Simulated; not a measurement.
An input for the program (LiRh):

The input input.yaml:

```yaml
crystal:
  lattice:
    - [2.6523004602, 0.0, 0.0]
    - [-1.3261502301, 2.296959577, 0.0]
    - [0.0, 0.0, 4.32660441]
  atoms:
    - { symbol: Rh, position: [0.6666666667, 0.3333333333, 0.0] }
    - { symbol: Li, position: [0.0, 0.0, 0.5] }
hamiltonian:
  xc: cam_b3lyp
  pseudopotentials: { kind: paw }
kpoints:
  mp_grid: { grid: [7, 7, 4] }
  band_path:
    path:
      - [[0.0, 0.0, 0.0], [0.5, 0.0, 0.0], [0.3333333333, 0.3333333333, 0.0], [0.0, 0.0, 0.0], [0.0, 0.0, 0.5], [0.5, 0.0, 0.5], [0.3333333333, 0.3333333333, 0.5], [0.0, 0.0, 0.5]]
      - [[0.5, 0.0, 0.5], [0.5, 0.0, 0.0]]
      - [[0.3333333333, 0.3333333333, 0.0], [0.3333333333, 0.3333333333, 0.5]]
    npoints: 4
scf:
  occupations: { method: fermi_dirac, width: 0.05 }
  n_extra_bands: 6
output:
  forces: true
  stress: true
  eigenvalues: true
  fatbands: false
```

Potentials or basis: built-in PAW.

The run is started by

```console
$ dft run input.yaml --threads 2 --pin off --max-ram 5632MiB --backend cpu --events-out ev --progress --plain --runs-dir out
```

Problem. What does the program do with it?

Solution. The run stopped without a result. It printed:

Output:

```text
Error: kpoints.band_path / output.eigenstates.kpoints / output.eigenstates.nscf_kmesh / output.wannier / output.states_by_energy / output.dos.nscf_kmesh / output.optics.nscf_kmesh / output.boltztrap / output.local_orbitals.kmesh / output.polarization (unless states: scf) / output.orbitals (by a pass of its own) / gw: / phonons.commensurate_couplings.mesh / output.given_orbital_levels with hamiltonian.xc: <exact exchange of several ranges> with hamiltonian.xc: <exact exchange that reaches to infinity> — behind a hybrid SCF this pass is solved under, or applies, the exchange operator itself, at k-points off the SCF's mesh, which is served of several ranges of exact exchange only where none reaches to infinity: one that does (lc_wpbe's) diverges towards zero momentum transfer, and no level off the mesh has been held to a reference under several; use a hybrid whose last range ends, as hiss, or one of one range, or do without the pass
```

Time and hardware: a run of the CAM-B3LYP band structure behind this (2 atoms in its input) lasted 0.03 s of wall time on 2 threads of Arm Neoverse V1. The host was shared with other jobs. The program was a development build.
